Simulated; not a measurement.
# C₄H₅Ga: one molecule under many settings

Aim: run C₄H₅Ga under a spread of inputs, and see what each costs and gives.

The runs use an electronic-structure code, Gaussian basis; the settings change from run to run.

**1. The relaxed structure**

An earlier PBE0-D4 in a triple-zeta def2 set relaxation fixed the geometry.

SMILES `C=CC#[C][GaH2]`, 10 atoms, charge 0, spin multiplicity 1.

Atoms are counted from 1 here; the program's logs count them from 0.

Bond lengths: C1–C2 1.334 Å, C1–H6 1.083 Å, C1–H7 1.083 Å, C2–C3 1.415 Å, C2–H8 1.087 Å, C3–C4 1.216 Å, C4–Ga5 1.908 Å, Ga5–H9 1.562 Å, Ga5–H10 1.562 Å. Angles: C2–C1–H6 120.9°, C2–C1–H7 121.3°, H6–C1–H7 117.8°, C1–C2–C3 123.8°, C1–C2–H8 119.8°, C3–C2–H8 116.4°, C2–C3–C4 178.6°, C3–C4–Ga5 179.6°, C4–Ga5–H9 118.4°, C4–Ga5–H10 118.4°, H9–Ga5–H10 123.2°.

Geometry (Å):

```mol
C4H5Ga
  3D, bonds by distance, orders not assigned

 10  9  0  0  0  0  0  0  0  0999 V2000
   -0.9598   -1.5854    1.6159 C   0  0
    0.0421   -1.4237    0.7507 C   0  0
    0.2266   -0.2588   -0.0315 C   0  0
    0.4102    0.7301   -0.7155 C   0  0
    0.6838    2.2848   -1.7876 Ga  0  0
   -1.0554   -2.4981    2.1911 H   0  0
   -1.7028   -0.8116    1.7673 H   0  0
    0.7744   -2.2166    0.6186 H   0  0
   -0.3314    3.4645   -1.6581 H   0  0
    1.9125    2.3150   -2.7510 H   0  0
  1  2  8  0
  2  3  8  0
  3  4  8  0
  4  5  8  0
  1  6  8  0
  1  7  8  0
  2  8  8  0
  5  9  8  0
  5 10  8  0
M  END
```

**2. wB97/cc-pVTZ-DK**

in.yaml

```yaml
crystal:
  periodic: [false, false, false]
  atoms:
    - {symbol: C, position_ang: [-0.959830, -1.585383, 1.615907]}
    - {symbol: C, position_ang: [0.042109, -1.423749, 0.750679]}
    - {symbol: C, position_ang: [0.226582, -0.258841, -0.031480]}
    - {symbol: C, position_ang: [0.410162, 0.730125, -0.715476]}
    - {symbol: Ga, position_ang: [0.683771, 2.284773, -1.787589]}
    - {symbol: H, position_ang: [-1.055397, -2.498142, 2.191091]}
    - {symbol: H, position_ang: [-1.702809, -0.811637, 1.767335]}
    - {symbol: H, position_ang: [0.774355, -2.216565, 0.618629]}
    - {symbol: H, position_ang: [-0.331412, 3.464458, -1.658126]}
    - {symbol: H, position_ang: [1.912461, 2.314962, -2.750982]}
basis:
  gaussian: {orbitals: cc-pVTZ-DK}
hamiltonian: {xc: {name: wB97}}
```

Run with:

```
> dft run in.yaml --threads 4 --pin off --events-out ev --progress --plain --max-ram 10444MiB
```

Output:

```text
Functional definition: wB97
  name "wB97"
  cite "Chai & Head-Gordon, J. Chem. Phys. 128, 084106 (2008) doi:10.1063/1.2834918"
  cite "Becke, J. Chem. Phys. 107, 8554 (1997) doi:10.1063/1.475007"
  parameter omega = 0.4/bohr
  parameter cx1 = 1.13116
  parameter cx2 = -2.74915
  parameter cx3 = 12.0900
  parameter cx4 = -5.71642
  parameter css1 = -2.55352
  parameter css2 = 11.8926
  parameter css3 = -26.9452
  parameter css4 = 17.0927
  parameter cos1 = 3.99051
  parameter cos2 = -17.0066
  parameter cos3 = 1.07292
  parameter cos4 = 8.88211
  # The coefficients of nought are those of the uniform gas.
  exchange = spin_sum(e_x_unif_sr(omega)*poly(b97_u_x, 1, cx1, cx2, cx3, cx4)) + exact_x_lr(omega)
  correlation = spin_sum(e_c_pw_same_spin*poly(b97_u_same, 1, css1, css2, css3, css4))
      + integral(e_c_pw_opposite_spin*poly(b97_u_opposite, 1, cos1, cos2, cos3, cos4))
1330 factors; their error is unknown
418 factors; integrals over basis functions are off by at most 2.3e-5 eV
mean field evaluation 1: about -57126.0211 eV, gradient 4.0e1 eV
mean field evaluation 2: about -57128.2573 eV, gradient 2.8e1 eV
mean field evaluation 4: about -57129.6644 eV, gradient 1.7e0 eV
mean field evaluation 8: about -57129.6746 eV, gradient 4.2e-2 eV
mean field evaluation 16: about -57129.6521 eV, gradient 1.8e-4 eV
mean field -57129.65210625 eV, -2099.4759910355 hartree, gradient 5.0e-5 eV, S^2 0.000000; 0 other end points of the search recorded, 0 dependent functions left out
reference -57129.65209288 eV, -2099.4759905444 hartree; 30, 30 occupied and 203, 203 virtual orbitals, 1330 factors
Total energy: -57129.65209288 eV, -2099.4759905444 hartree
Relativity: scalar
```

Run time: 3.9 s. Hardware: 4 threads of INTEL XEON PLATINUM 8581C at 2.10GHz, shared host; peak memory 0.48 GiB.

**3. PBE-QIDH/def2-TZVPD**

Options: unrestricted orbitals.

in.yaml, as its differences from that of step 2:

```diff
@@ -14,3 +14,4 @@
 basis:
-  gaussian: {orbitals: cc-pVTZ-DK}
-hamiltonian: {xc: {name: wB97}}
+  gaussian: {orbitals: def2-TZVPD}
+magnetization: {spin_polarized: true, initial_magnetization: 0}
+hamiltonian: {xc: {name: PBE-QIDH}}
```

The command is unchanged.

Output, cut to the lines that bear on the results:

```text
Functional definition: PBE-QIDH
  name "PBE-QIDH"
  cite "Brémond, Sancho-García, Pérez-Jiménez & Adamo, J. Chem. Phys. 141, 031101 (2014) doi:10.1063/1.4890314"
  cite "Perdew, Burke & Ernzerhof, Phys. Rev. Lett. 77, 3865 (1996) doi:10.1103/PhysRevLett.77.3865"
[...]
1646 factors; integrals over basis functions are off by at most 9.7e-4 eV
[...]
mean field -56575.51237331 eV, -2079.1117314596 hartree, gradient 4.3e-6 eV, S^2 0.000000; 2 other end points of the search recorded, 0 dependent functions left out
13 core orbitals not correlated: weight in the atoms' cores, before any rotation towards them, 1.000 or more for the frozen orbitals, at most 0.000 for the correlated occupied ones
reference -56575.51238991 eV, -2079.1117320696 hartree; 17, 17 occupied and 217, 217 virtual orbitals, 1646 factors
second order -25.94179564 eV of doubles, -0.00000000 eV of singles
Total energy: -56584.15965513 eV, -2079.4295132049 hartree
```

It took 15 s on 4 threads of INTEL XEON PLATINUM 8581C at 2.10GHz, shared host; peak memory 0.91 GiB.

⟨S²⟩ 0.000.

**4. B3LYP5/cc-pVTZ-DK**

Options: charge -1, multiplicity 2, a grid of angular degree 23, finite nuclei, relativity set to none, the search for lower states set to light.

in.yaml, as its differences from that of step 3:

```diff
@@ -14,4 +14,7 @@
 basis:
-  gaussian: {orbitals: def2-TZVPD}
-magnetization: {spin_polarized: true, initial_magnetization: 0}
-hamiltonian: {xc: {name: PBE-QIDH}}
+  gaussian: {orbitals: cc-pVTZ-DK, final_grid: {core_spheres: 8, valence_spheres: 7, degree: 23}, nuclear_model: gaussian}
+total_charge: -1
+magnetization: {spin_polarized: true, initial_magnetization: 1}
+hamiltonian: {xc: {name: B3LYP5}, pseudopotentials: {relativity: none}}
+scf: {lower_state_search: light}
+output: {forces: true}
```

Launched as before.

Output, cut to the lines that bear on the results:

```text
Functional definition: B3LYP5
  name "B3LYP5"
  cite "Stephens, Devlin, Chabalowski & Frisch, J. Phys. Chem. 98, 11623 (1994) doi:10.1021/j100096a001"
  cite "Becke, Phys. Rev. A 38, 3098 (1988) doi:10.1103/PhysRevA.38.3098"
  cite "Lee, Yang & Parr, Phys. Rev. B 37, 785 (1988) doi:10.1103/PhysRevB.37.785"
  cite "Vosko, Wilk & Nusair, Can. J. Phys. 58, 1200 (1980) doi:10.1139/p80-159"
[...]
1369 factors; their error is unknown
[...]
mean field -56305.21648620 eV, -2069.1785408213 hartree, gradient 7.7e-5 eV, S^2 0.760957; 0 other end points of the search recorded, 0 dependent functions left out
[...]
reference -56305.21675232 eV, -2069.1785506012 hartree; 31, 30 occupied and 202, 203 virtual orbitals, 1369 factors
WARN: the results are in doubt because the basis set is contracted for relativity, which is off
Total energy: -56305.21675232 eV, -2069.1785506012 hartree
Atom 0 at    -0.959830    -1.585383     1.615907 Å, force    -0.951503    -0.461564     0.990482 eV/Å
Atom 1 at     0.042109    -1.423749     0.750679 Å, force     0.800534     1.110192    -1.226677 eV/Å
Atom 2 at     0.226582    -0.258841    -0.031480 Å, force    -0.019060    -1.700514     0.952839 eV/Å
Atom 3 at     0.410162     0.730125    -0.715476 Å, force     0.229343     1.259781    -0.879980 eV/Å
Atom 4 at     0.683771     2.284773    -1.787589 Å, force    -0.114973    -0.560425     0.400528 eV/Å
Atom 5 at    -1.055397    -2.498142     2.191091 Å, force    -0.057512     0.004561     0.041340 eV/Å
Atom 6 at    -1.702809    -0.811637     1.767335 Å, force     0.024098    -0.061150     0.014312 eV/Å
Atom 7 at     0.774355    -2.216565     0.618629 Å, force     0.000479    -0.044848     0.024281 eV/Å
Atom 8 at    -0.331412     3.464458    -1.658126 Å, force    -0.327770     0.419342     0.022465 eV/Å
Atom 9 at     1.912461     2.314962    -2.750982 Å, force     0.416364     0.034625    -0.339591 eV/Å
Dipole moment:    -0.014062    -0.277534     0.163010 e Å
In doubt: the basis set is contracted for relativity, which is off
```

Wall time 3.6 s (4 threads of INTEL XEON PLATINUM 8581C at 2.10GHz, shared host); peak memory 0.78 GiB.

Largest force 1.949 eV/Å, ⟨S²⟩ 0.761. The log holds a warning on this run.

**5. B3LYP5/cc-pVTZ-DK**

in.yaml, as its differences from that of step 4:

```diff
@@ -14,7 +14,3 @@
 basis:
-  gaussian: {orbitals: cc-pVTZ-DK, final_grid: {core_spheres: 8, valence_spheres: 7, degree: 23}, nuclear_model: gaussian}
-total_charge: -1
-magnetization: {spin_polarized: true, initial_magnetization: 1}
-hamiltonian: {xc: {name: B3LYP5}, pseudopotentials: {relativity: none}}
-scf: {lower_state_search: light}
-output: {forces: true}
+  gaussian: {orbitals: cc-pVTZ-DK}
+hamiltonian: {xc: {name: B3LYP5}}
```

Same command.

Output, cut to the lines that bear on the results:

```text
Functional definition: B3LYP5
  name "B3LYP5"
  cite "Stephens, Devlin, Chabalowski & Frisch, J. Phys. Chem. 98, 11623 (1994) doi:10.1021/j100096a001"
  cite "Becke, Phys. Rev. A 38, 3098 (1988) doi:10.1103/PhysRevA.38.3098"
  cite "Lee, Yang & Parr, Phys. Rev. B 37, 785 (1988) doi:10.1103/PhysRevB.37.785"
  cite "Vosko, Wilk & Nusair, Can. J. Phys. 58, 1200 (1980) doi:10.1139/p80-159"
[...]
1369 factors; their error is unknown
[...]
mean field -57121.11915639 eV, -2099.1624109121 hartree, gradient 7.1e-5 eV, S^2 0.000000; 0 other end points of the search recorded, 0 dependent functions left out
reference -57121.11945365 eV, -2099.1624218363 hartree; 30, 30 occupied and 203, 203 virtual orbitals, 1369 factors
Total energy: -57121.11945365 eV, -2099.1624218363 hartree
Relativity: scalar
```

Run time: 1.7 s. Hardware: 4 threads of INTEL XEON PLATINUM 8581C at 2.10GHz, shared host; peak memory 0.46 GiB.

**6. r2SCAN/def2-SVPD**

in.yaml, as its differences from that of step 5:

```diff
@@ -14,3 +14,3 @@
 basis:
-  gaussian: {orbitals: cc-pVTZ-DK}
-hamiltonian: {xc: {name: B3LYP5}}
+  gaussian: {orbitals: def2-SVPD}
+hamiltonian: {xc: {name: r2SCAN}}
```

Same command.

Output:

```text
Functional definition: r2SCAN
  name "r2SCAN"
  cite "Furness, Kaplan, Ning, Perdew & Sun, J. Phys. Chem. Lett. 11, 8208 (2020) doi:10.1021/acs.jpclett.0c02405"
  cite "Furness, Kaplan, Ning, Perdew & Sun, J. Phys. Chem. Lett. 11, 9248 (2020) doi:10.1021/acs.jpclett.0c03077"
  parent r2scan
  parameter k0 = 0.174
  parameter k1 = 0.065
  parameter a1 = 4.9479
  exchange = r2scan_x(k0 = k0, k1 = k1, a1 = a1)
  correlation = r2scan_c
1411 factors; their error is unknown
mean field evaluation 1: about -56584.3988 eV, gradient 5.7e1 eV
mean field evaluation 2: about -56561.1194 eV, gradient 1.0e2 eV
mean field evaluation 4: about -56591.4179 eV, gradient 1.9e1 eV
mean field evaluation 8: about -56592.3249 eV, gradient 1.2e-1 eV
mean field evaluation 16: about -56592.2639 eV, gradient 8.1e-4 eV
mean field -56592.26387748 eV, -2079.7273378832 hartree, gradient 2.8e-5 eV, S^2 0.000000; 0 other end points of the search recorded, 0 dependent functions left out
reference -56592.26389550 eV, -2079.7273385455 hartree; 30, 30 occupied and 128, 128 virtual orbitals, 1411 factors
Total energy: -56592.26389550 eV, -2079.7273385455 hartree
```

Run time: 1.6 s. Hardware: 4 threads of INTEL XEON PLATINUM 8581C at 2.10GHz, shared host; peak memory 0.25 GiB.

**7. PBE0-DH/cc-pVTZ**

Options: unrestricted orbitals.

in.yaml, as its differences from that of step 6:

```diff
@@ -14,3 +14,5 @@
 basis:
-  gaussian: {orbitals: def2-SVPD}
-hamiltonian: {xc: {name: r2SCAN}}
+  gaussian: {orbitals: cc-pVTZ}
+magnetization: {spin_polarized: true, initial_magnetization: 0}
+hamiltonian: {xc: {name: PBE0-DH}}
+output: {forces: true}
```

The command is unchanged.

Output, cut to the lines that bear on the results:

```text
Functional definition: PBE0-DH
  name "PBE0-DH"
  cite "Brémond & Adamo, J. Chem. Phys. 135, 024106 (2011) doi:10.1063/1.3604569"
  cite "Perdew, Burke & Ernzerhof, Phys. Rev. Lett. 77, 3865 (1996) doi:10.1103/PhysRevLett.77.3865"
[...]
1365 factors; integrals over basis functions are off by at most 1.6e-3 eV
[...]
mean field -56588.56469607 eV, -2079.5913954738 hartree, gradient 9.3e-6 eV, S^2 0.000000; 2 other end points of the search recorded, 0 dependent functions left out
13 core orbitals not correlated: weight in the atoms' cores, before any rotation towards them, 1.000 or more for the frozen orbitals, at most 0.000 for the correlated occupied ones
reference -56588.56472078 eV, -2079.5913963820 hartree; 17, 17 occupied and 203, 203 virtual orbitals, 1365 factors
second order -26.70517462 eV of doubles, -0.00000000 eV of singles
[...]
Total energy: -56591.90286761 eV, -2079.7140710152 hartree
Atom 0 at    -0.959830    -1.585383     1.615907 Å, force     0.040595     0.018546    -0.040642 eV/Å
Atom 1 at     0.042109    -1.423749     0.750679 Å, force    -0.037799    -0.181206     0.129565 eV/Å
Atom 2 at     0.226582    -0.258841    -0.031480 Å, force     0.018070     0.194805    -0.117054 eV/Å
Atom 3 at     0.410162     0.730125    -0.715476 Å, force    -0.025198    -0.128561     0.083920 eV/Å
Atom 4 at     0.683771     2.284773    -1.787589 Å, force     0.006470     0.029839    -0.017478 eV/Å
Atom 5 at    -1.055397    -2.498142     2.191091 Å, force     0.023752     0.121479    -0.085173 eV/Å
Atom 6 at    -1.702809    -0.811637     1.767335 Å, force     0.104717    -0.099268    -0.027695 eV/Å
Atom 7 at     0.774355    -2.216565     0.618629 Å, force    -0.117755     0.117236     0.025899 eV/Å
Atom 8 at    -0.331412     3.464458    -1.658126 Å, force     0.069117    -0.075282    -0.012342 eV/Å
Atom 9 at     1.912461     2.314962    -2.750982 Å, force    -0.081968     0.002411     0.061001 eV/Å
Dipole moment:    -0.061696    -0.160631     0.135150 e Å
```

Run time: 18 s. Hardware: 4 threads of INTEL XEON PLATINUM 8581C at 2.10GHz, shared host; peak memory 1.2 GiB.

Largest force 0.228 eV/Å, dipole 1.05 D, ⟨S²⟩ 0.000.

(Part 1 of 2 ends here.)

Hardware used for the timed runs behind this: 4 threads of Intel Xeon Platinum 8581C. The machines were shared, and the program was a development build.
